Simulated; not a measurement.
# Sr2Ge2As: from a guess to a relaxed structure, part 3 of 3

Where does this trial cell of Sr2Ge2As go when cell and atoms are let free?

DFT PBE, scalar-relativistic, plane waves, PAW.

### 5 Variant: ecutwfc 400 eV

The input, input.yaml:

```yaml
crystal:
  lattice:
    - [-1.9379453631, 1.9379453631, 9.7725026802]
    - [1.9379453631, -1.9379453631, 9.7725026802]
    - [1.9379453631, 1.9379453631, -9.7725026802]
  atoms:
    - { symbol: Sr, position: [0.8406863486, 0.8406863486, 0.0] }
    - { symbol: Sr, position: [0.1593136514, 0.1593136514, 0.0] }
    - { symbol: Ge, position: [0.5628066041, 0.5628066041, 0.0] }
    - { symbol: Ge, position: [0.4371933959, 0.4371933959, 0.0] }
    - { symbol: As, position: [0.0, 0.0, 0.0] }
basis:
  ecutwfc: "400 eV"
kpoints:
  mp_grid: { grid: [14, 14, 14] }
hamiltonian:
  xc: pbe
scf:
  occupations: { method: gaussian, width: 0.1 }
output:
  forces: true
  eigenvalues: true
  stress: true
```

Run with:

```
dft run input.yaml --threads 1 --pin off --max-ram 2560MiB --backend cpu --events-out ev --progress --plain --runs-dir out
```

The program printed, shortened:

```text
Warning: basis.ecutwfc = 400 eV is below the records' recommended 420 eV, and the density's cutoff is lower with it unless basis.ecutrho_ratio is high enough to keep the records' density cutoff: compare with a run at a higher cutoff
Warning: RAYON_NUM_THREADS=1 ignored (pool sized by the plan → 1); use --threads N
[...]
Pseudopotentials: kind: paw
Pseudopotential: Sr, paw, valence charge 10, recommended cutoff 420 eV (normal), Sr.paw
Pseudopotential: Ge, paw, valence charge 14, recommended cutoff 420 eV (normal), Ge.paw
[...]
Fermi energy:    8.317585 eV
[...]
--- Forces (eV/Å), atoms counted from 1 ---
  atom   1  Sr     0.00000000     0.00000000    -0.00254297
  atom   2  Sr     0.00000000     0.00000000     0.00254297
  atom   3  Ge    -0.00000000     0.00000000    -0.00110123
  atom   4  Ge    -0.00000000     0.00000000     0.00110123
  atom   5  As    -0.00000000     0.00000000     0.00000000
[...]
--- Stress (GPa, compression-positive) ---
       -0.022780       0.000000       0.000000
        0.000000      -0.022780       0.000000
        0.000000       0.000000       0.003311
  P = ⅓ Tr σ = -0.0141 GPa (-0.141 kbar)
--- Band table (eV; the first three rows and the last of 244) ---
[...]
```

Wall time 2 min (1 thread of Intel Xeon Platinum 8259CL at 2.50GHz (Skylake/Cascade Lake), shared host); peak memory 1.1 GiB.

| run | ending | energy change | pressure (GPa) | gap (eV) | force (eV/Å) | cycles | time |
| --- | --- | --- | --- | --- | --- | --- | --- |
| step 4 | converged | 0 | 0.0 | 0.00 | 0.00 | - | 11 min |
| variant | converged | +0.2 meV/atom | 0.0 | 0.00 | 0.00 | 9 | 2 min |

Changing the cutoff hardly moves the energy: +0.2 meV/atom.

### 6 Outcome

This closing draws on all 3 parts. Changes of volume or cell count from the first structure of part 1.

| quantity | value |
| --- | --- |
| symmetry at the end (tolerance 0.05 Å) | space group I4/mmm (No. 139) |
| conventional cell | a = 3.876 Å, b = 3.876 Å, c = 19.545 Å, α = 90.00°, β = 90.00°, γ = 90.00° |
| volume | 29.36 Å³/atom |
| energy over the elements | -0.17 eV/atom |
| gap on the mesh | none (metal) |

In words: The space group I4/mmm (No. 139) is kept, and the volume per atom shrinks by 2.8 % from the first guess. It lies below the elements, which doesn't yet make it stable: competing phases were not computed in this session. No finished test with a distortion of lower symmetry is shown, so the end may be a saddle point.
